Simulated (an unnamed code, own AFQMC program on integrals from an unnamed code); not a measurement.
# CH₂Ge (singlet): quantum Monte Carlo beside coupled cluster at distance Ge1–C2 = 3.709 Å, cc-pVDZ, part 2 of 2

unnamed code, Gaussian basis, and an in-house AFQMC program on its integrals; all values are calculated; cc-pVDZ, frozen cores.

**9. CCSDT(Q) on RHF**

The input, in.yaml:

```yaml
crystal:
  periodic: [false, false, false]
  atoms:
    - {symbol: Ge, position_ang: [0.000000, -0.400505, 1.797780]}
    - {symbol: C, position_ang: [0.000000, 0.120487, -1.874446]}
    - {symbol: H, position_ang: [0.000000, 0.626174, 2.926139]}
    - {symbol: H, position_ang: [0.000000, -0.346156, -2.849473]}
basis:
  gaussian: {orbitals: cc-pVDZ}
magnetization: {spin_polarized: false}
correlation: {method: ccsdt_q, electrons: outside_noble_gas}
```

The run is started by

```sh
> dft run in.yaml --threads 1 --pin off --events-out ev --progress --plain --max-ram 1382MiB
```

The program printed, cut to the lines that bear on the results:

```text
Functional definition: HF
  name "HF"
  cite "Fock, Z. Phys. 61, 126 (1930) doi:10.1007/BF01340294"
  parent pbe
[...]
942 factors; integrals over basis functions are off by at most 2.3e-7 eV
[...]
mean field -57524.90575169 eV, -2114.0012945929 hartree, gradient 2.7e-6 eV, S^2 0.000000; 15 other end points of the search recorded, 0 dependent functions left out; unrestricted orbitals would lower it
[...]
determinant -57524.90575169 eV, -2114.0012945929 hartree, with singles and doubles -57532.34342292 eV, -2114.2746239694 hartree
determinant -57524.77086415 eV, -2113.9963375674 hartree, with singles and doubles -57532.39180817 eV, -2114.2764020945 hartree
determinant -57524.01499633 eV, -2113.9685599374 hartree, with singles and doubles -57531.94053857 eV, -2114.2598182425 hartree
determinant -57523.96251631 eV, -2113.9666313322 hartree, with singles and doubles -57531.76036010 eV, -2114.2531968060 hartree
[...]
determinant -57524.77086415 eV, -2113.9963375674 hartree, with singles and doubles -57533.00542764 eV, -2114.2989521941 hartree
determinant -57524.01499633 eV, -2113.9685599374 hartree, with singles and doubles -57532.91892276 eV, -2114.2957731983 hartree
unrestricted determinant -57528.63177429 eV, -2114.1382233979 hartree, S^2 1.3368
15 core orbitals not correlated: weight in the atoms' cores, before any rotation towards them, 1.000 or more for the frozen orbitals, at most 0.000 for the correlated occupied ones
reference -57524.77086415 eV, -2113.9963375674 hartree; 5, 5 occupied and 31, 31 virtual orbitals, 942 factors
second order -6.54938991 eV of doubles, -0.00000000 eV of singles
cycle   1  -6.08572453 eV  change    -1.6e0 eV  update   1.6e-1
[...]
cycle  37  -8.95638263 eV  change   -5.0e-7 eV  update   4.5e-7
perturbative correction -0.05463695 eV, -0.0020078708 hartree
WARN: these amplitudes may be one of several solutions (largest doubles amplitude 0.93, level shift 6.82 eV)
Total energy: -57533.78188372 eV, -2114.3274864288 hartree
```

It took 28 s on 1 thread of Arm Neoverse V2, shared host.

From the report: correlation -9.0110 eV; T1 0.075; largest double amplitude 0.93. The report flags that the cluster equations may have other roots.

**10. Phaseless AFQMC, CISD trial on RHF**

It reads the integrals that the CCSD(T) run on this determinant wrote.

The run is started by

```sh
> afqmc ham --method phaseless --trial cisd --walkers 60 --populations 1 --least-time 40 --time-step 0.005 --steps-per-block 50 --equilibration-blocks 40 --max-blocks 300 --target-error 0.00076 --factor-cut 1e-05 --seed 8950 --release-times 0.24,0.51,0.99,1.62,2.4 --release-step 0.03 --release-every 4 --taylor-order 6
```

The program printed:

```text
orbitals 36  electrons 5 5  factors 256 of 548
reference energy -2113.99633594 Eh
CCSD correlation -0.30261322 Eh in 20 cycles, weight of the determinant in the CISD state 0.5594
energy of the start -2114.298949 Eh
 block  time / (1/Eh)  mean weight  energy / Eh
     1     0.250  1.0002  -2114.291902
     2     0.500  1.0010  -2114.291973
     3     0.750  0.9992  -2114.292738
     4     1.000  1.0014  -2114.297056
     5     1.250  0.9985  -2114.299860
     6     1.500  1.0004  -2114.301729
     7     1.750  1.0013  -2114.300775
     8     2.000  1.0001  -2114.298358
     9     2.250  0.9995  -2114.306088
    10     2.500  0.9993  -2114.309853
    17     4.250  0.9993  -2114.311902
    25     6.250  0.9988  -2114.313802
    33     8.250  0.9994  -2114.306330
    41    10.250  1.0009  -2114.342706
    49    12.250  0.9984  -2114.304953
    57    14.250  0.9991  -2114.311120
    65    16.250  0.9997  -2114.311637
    73    18.250  1.0030  -2114.306250
    81    20.250  1.0000  -2114.298506
    89    22.250  1.0008  -2114.331176
    97    24.250  1.0003  -2114.305657
   105    26.250  0.9987  -2114.317333
   113    28.250  1.0025  -2114.330218
   121    30.250  1.0000  -2114.325789
   129    32.250  1.0010  -2114.314500
   137    34.250  1.0003  -2114.320372
   145    36.250  1.0017  -2114.334115
   153    38.250  0.9991  -2114.296034
   161    40.250  0.9992  -2114.314561
   169    42.250  1.0000  -2114.315286
   177    44.250  1.0000  -2114.311472
   185    46.250  1.0007  -2114.335635
   193    48.250  0.9996  -2114.299198
   201    50.250  1.0003  -2114.317843
   209    52.250  0.9990  -2114.308817
   217    54.250  0.9981  -2114.301659
   225    56.250  1.0027  -2114.362126
   233    58.250  0.9991  -2114.312672
   241    60.250  1.0042  -2114.321538
   249    62.250  1.0009  -2114.319513
   257    64.250  1.0020  -2114.304987
   265    66.250  1.0024  -2114.306498
   273    68.250  1.0001  -2114.317307
   281    70.250  1.0026  -2114.305434
   289    72.250  0.9846  -2114.324617
   297    74.250  0.9993  -2114.310260
   305    76.250  1.0018  -2114.343390
   313    78.250  0.9991  -2114.307133
   321    80.250  1.0007  -2114.314206
   329    82.250  0.9996  -2114.302586
   337    84.250  0.9998  -2114.302679
blocks merged  error / Eh  count
     1  0.000805  300
     2  0.001022  150
     4  0.001288  75
     8  0.001392  37
    16  0.001166  18
    32  0.001309  9
released: time / (1/Eh)  energy / Eh  error  mean overlap
  0.24  -2114.315819  0.002063  0.9934
  0.51  -2114.317690  0.002021  1.0132
  0.99  -2114.318861  0.002188  1.0172
  1.62  -2114.316353  0.002308  1.0247
  2.40  -2114.315554  0.003855  1.0328
energy -2114.314209 +/- 0.001392 Eh
```

Energy -57533.4206 ± 0.0379 eV. Caveats: constraint bias not in the error; error above the target; other roots.

**11. UHF**

in.yaml, as its differences from that of step 9:

```diff
@@ -9,3 +9,4 @@
   gaussian: {orbitals: cc-pVDZ}
-magnetization: {spin_polarized: false}
-correlation: {method: ccsdt_q, electrons: outside_noble_gas}
+magnetization: {spin_polarized: true, initial_magnetization: 0}
+hamiltonian: {xc: hf}
+output: {orbitals: {seedname: orbitals}}
```

The run is started by

```sh
> dft run in.yaml --threads 1 --pin off --events-out ev --progress --plain --max-ram 1382MiB
```

The program printed, cut to the lines that bear on the results:

```text
Functional definition: HF
  name "HF"
  cite "Fock, Z. Phys. 61, 126 (1930) doi:10.1007/BF01340294"
  parent pbe
[...]
548 factors; integrals over basis functions are off by at most 1.2e-3 eV
[...]
mean field -57528.63170049 eV, -2114.1382206859 hartree, gradient 1.6e-6 eV, S^2 1.336803; 11 other end points of the search recorded, 0 dependent functions left out
reference -57528.63170049 eV, -2114.1382206859 hartree; 20, 20 occupied and 31, 31 virtual orbitals, 548 factors
Total energy: -57528.63170049 eV, -2114.1382206859 hartree
```

Wall time 8 s (1 thread of Arm Neoverse V2, shared host).

From the report: ⟨S²⟩ of the determinant 1.337 (pure singlet: 0.00). The determinant is far from a pure spin state, so its energy mixes those of several spin states (harmless only where they are near-degenerate, as at dissociation).

**12. CCSD(T) on UHF**

in.yaml, as its differences from that of step 11:

```diff
@@ -10,3 +10,2 @@
 magnetization: {spin_polarized: true, initial_magnetization: 0}
-hamiltonian: {xc: hf}
-output: {orbitals: {seedname: orbitals}}
+correlation: {method: ccsd_t, electrons: outside_noble_gas, hamiltonian_folder: ham}
```

Launched as before.

The program printed, cut to the lines that bear on the results:

```text
Functional definition: HF
  name "HF"
  cite "Fock, Z. Phys. 61, 126 (1930) doi:10.1007/BF01340294"
  parent pbe
[...]
548 factors; integrals over basis functions are off by at most 1.2e-3 eV
[...]
mean field -57528.63170049 eV, -2114.1382206859 hartree, gradient 3.4e-6 eV, S^2 1.336803; 49 other end points of the search recorded, 0 dependent functions left out
determinant -57528.63170049 eV, -2114.1382206859 hartree, with singles and doubles -57533.57246380 eV, -2114.3197903887 hartree
determinant -57528.62604873 eV, -2114.1380129874 hartree, with singles and doubles -57533.56831227 eV, -2114.3196378226 hartree
determinant -57528.61137068 eV, -2114.1374735792 hartree, with singles and doubles -57533.55253829 eV, -2114.3190581395 hartree
determinant -57528.53166818 eV, -2114.1345445662 hartree, with singles and doubles -57533.45317673 eV, -2114.3154066695 hartree
[...]
determinant -57528.40179973 eV, -2114.1297719887 hartree, with singles and doubles -57533.51246262 eV, -2114.3175853860 hartree
determinant -57528.37215804 eV, -2114.1286826770 hartree, with singles and doubles -57533.48738522 eV, -2114.3166638086 hartree
determinant -57528.55158349 eV, -2114.1352764404 hartree, with singles and doubles -57533.63208116 eV, -2114.3219812861 hartree
determinant -57524.90569814 eV, -2114.0012926250 hartree, with singles and doubles -57532.34335318 eV, -2114.2746214066 hartree
15 core orbitals not correlated: weight in the atoms' cores, before any rotation towards them, 1.000 or more for the frozen orbitals, at most 0.000 for the correlated occupied ones
reference -57528.63170049 eV, -2114.1382206859 hartree; 5, 5 occupied and 31, 31 virtual orbitals, 548 factors
second order -3.63821550 eV of doubles, -0.00000000 eV of singles
cycle   1  -4.99112648 eV  change   -1.9e-6 eV  update   5.4e-6
perturbative correction -0.09104162 eV, -0.0033457179 hartree
Total energy: -57533.71386859 eV, -2114.3249869187 hartree
```

Run time: 59 s. Hardware: 1 thread of Arm Neoverse V2, shared host.

From the report: ⟨S²⟩ of the determinant 1.337 (pure singlet: 0.00); correlation -5.0822 eV; T1 0.073; largest double amplitude 0.09. The determinant is far from a pure spin state, so its energy mixes those of several spin states (harmless only where they are near-degenerate, as at dissociation).

This run also writes the integrals to the folder ham.

**13. CCSDT(Q) on UHF**

in.yaml, as its differences from that of step 12:

```diff
@@ -10,2 +10,2 @@
 magnetization: {spin_polarized: true, initial_magnetization: 0}
-correlation: {method: ccsd_t, electrons: outside_noble_gas, hamiltonian_folder: ham}
+correlation: {method: ccsdt_q, electrons: outside_noble_gas}
```

Launched as before.

The program printed, cut to the lines that bear on the results:

```text
Functional definition: HF
  name "HF"
  cite "Fock, Z. Phys. 61, 126 (1930) doi:10.1007/BF01340294"
  parent pbe
[...]
942 factors; integrals over basis functions are off by at most 2.3e-7 eV
[...]
mean field -57528.63177432 eV, -2114.1382233992 hartree, gradient 3.4e-6 eV, S^2 1.336811; 47 other end points of the search recorded, 0 dependent functions left out
determinant -57528.63177432 eV, -2114.1382233992 hartree, with singles and doubles -57533.57253773 eV, -2114.3197931053 hartree
determinant -57528.62611582 eV, -2114.1380154530 hartree, with singles and doubles -57533.56838449 eV, -2114.3196404768 hartree
determinant -57528.61143982 eV, -2114.1374761201 hartree, with singles and doubles -57533.55261080 eV, -2114.3190608042 hartree
determinant -57528.53173444 eV, -2114.1345470013 hartree, with singles and doubles -57533.45324514 eV, -2114.3154091835 hartree
[...]
determinant -57528.37222095 eV, -2114.1286849888 hartree, with singles and doubles -57533.48745436 eV, -2114.3166663493 hartree
determinant -57528.55165178 eV, -2114.1352789499 hartree, with singles and doubles -57533.63215630 eV, -2114.3219840475 hartree
determinant -57524.90575169 eV, -2114.0012945929 hartree, with singles and doubles -57532.34342169 eV, -2114.2746239240 hartree
15 core orbitals not correlated: weight in the atoms' cores, before any rotation towards them, 1.000 or more for the frozen orbitals, at most 0.000 for the correlated occupied ones
reference -57528.63177432 eV, -2114.1382233992 hartree; 5, 5 occupied and 31, 31 virtual orbitals, 942 factors
second order -3.63823263 eV of doubles, -0.00000000 eV of singles
cycle   1  -4.45347722 eV  change   -8.2e-1 eV  update   7.7e-2
[...]
cycle 128  -5.11651694 eV  change    1.2e-7 eV  update   6.8e-7
perturbative correction -0.00372135 eV, -0.0001367572 hartree
Total energy: -57533.75201262 eV, -2114.3263886860 hartree
```

Run time: 1.9 min. Hardware: 1 thread of Arm Neoverse V2, shared host; peak memory 0.3 GiB.

From the report: ⟨S²⟩ of the determinant 1.337 (pure singlet: 0.00); correlation -5.1202 eV; T1 0.081; largest double amplitude 0.11. The determinant is far from a pure spin state, so its energy mixes those of several spin states (harmless only where they are near-degenerate, as at dissociation).

**14. All levels side by side**

On the RHF determinant, counted from CCSDT(Q) (a yardstick, not exact):

| level | energy (eV) | from CCSDT(Q) (meV) | statistical error (meV) |
| --- | --- | --- | --- |
| HF | -57524.7708 | +9011.1 |  |
| MP2 | -57531.3201 | +2461.8 |  |
| CCSD | -57533.0054 | +776.5 |  |
| CCSD(T) | -57534.0146 | -232.7 |  |
| CCSDT(Q) | -57533.7819 | 0.0 |  |
| Phaseless AFQMC, CISD trial, step 0.005, 60 walkers | -57533.4206 | +361.3 | 37.9 |

The functionals' totals stand on their own zeros and serve differences with other points: PBE -57568.400 eV; r2SCAN -57577.507 eV; PBE0 -57570.062 eV; B3LYP -57580.165 eV; wB97M-V -57575.001 eV; B2PLYP -57566.193 eV.

**15. Summary of results**

The summary covers parts 1 to 2.

| quantity | value |
| --- | --- |
| CCSD(T) on RHF from CCSDT(Q) | -232.7 meV |
| Phaseless AFQMC, CISD trial on RHF from CCSDT(Q) | +361.3 ± 37.9 meV |

**Reading.** On RHF the phaseless walk with the CISD trial lies +361.3 meV from CCSDT(Q), 10 times its error bar. Error bars are statistical and leave out the constraint, the time step and what remains of the start.
